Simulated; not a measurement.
**MoPd: equation of state with r2SCAN**

MoPd:

```xyz
2
Lattice="1.3877 0.8012 4.6448 -1.3877 0.8012 4.6448 0.0000 -1.6023 4.6448" Properties=species:S:1:pos:R:3 pbc="T T T"
Pd    0.0000    0.0000    6.9672
Mo    0.0000    0.0000    0.0000
```

The cell comes from a database or a generator and needn't be the stable form of this composition.

- Program: an electronic-structure code
- Task: equation of state
- Functional: r2SCAN
- Potentials or basis: built-in PAW
- Cutoff: 500 eV
- Density cutoff: 2000 eV
- k mesh: 11 × 11 × 11
- Occupations: fermi-dirac, width 0.05 eV
- Spin: no spin polarisation

```json
{
 "Equilibrium volume": "15.11 Å³/atom",
 "Bulk modulus at fixed shape and positions": "237 GPa",
 "Pressure derivative of the bulk modulus": "4.8"
}
```

Energy against volume, from the lowest point:
```csv
volume (Å³/atom),energy (meV/atom)
14.562,15.52
14.872,2.61
15.182,0.00
15.492,6.56
15.801,21.26
16.111,43.17
16.421,71.51
```

All runs of the series together: 2 min on 2 threads of Intel(R) Xeon(R) Processor @ 2.50GHz (Skylake/Cascade Lake), on a shared host.

Caveat: the cell was scaled at fixed shape and fractional positions, which overstates the stiffness of a crystal with free parameters, most of all of layers and chains; the PAW data sets were made with another functional, which shifts forces and pressure a little.
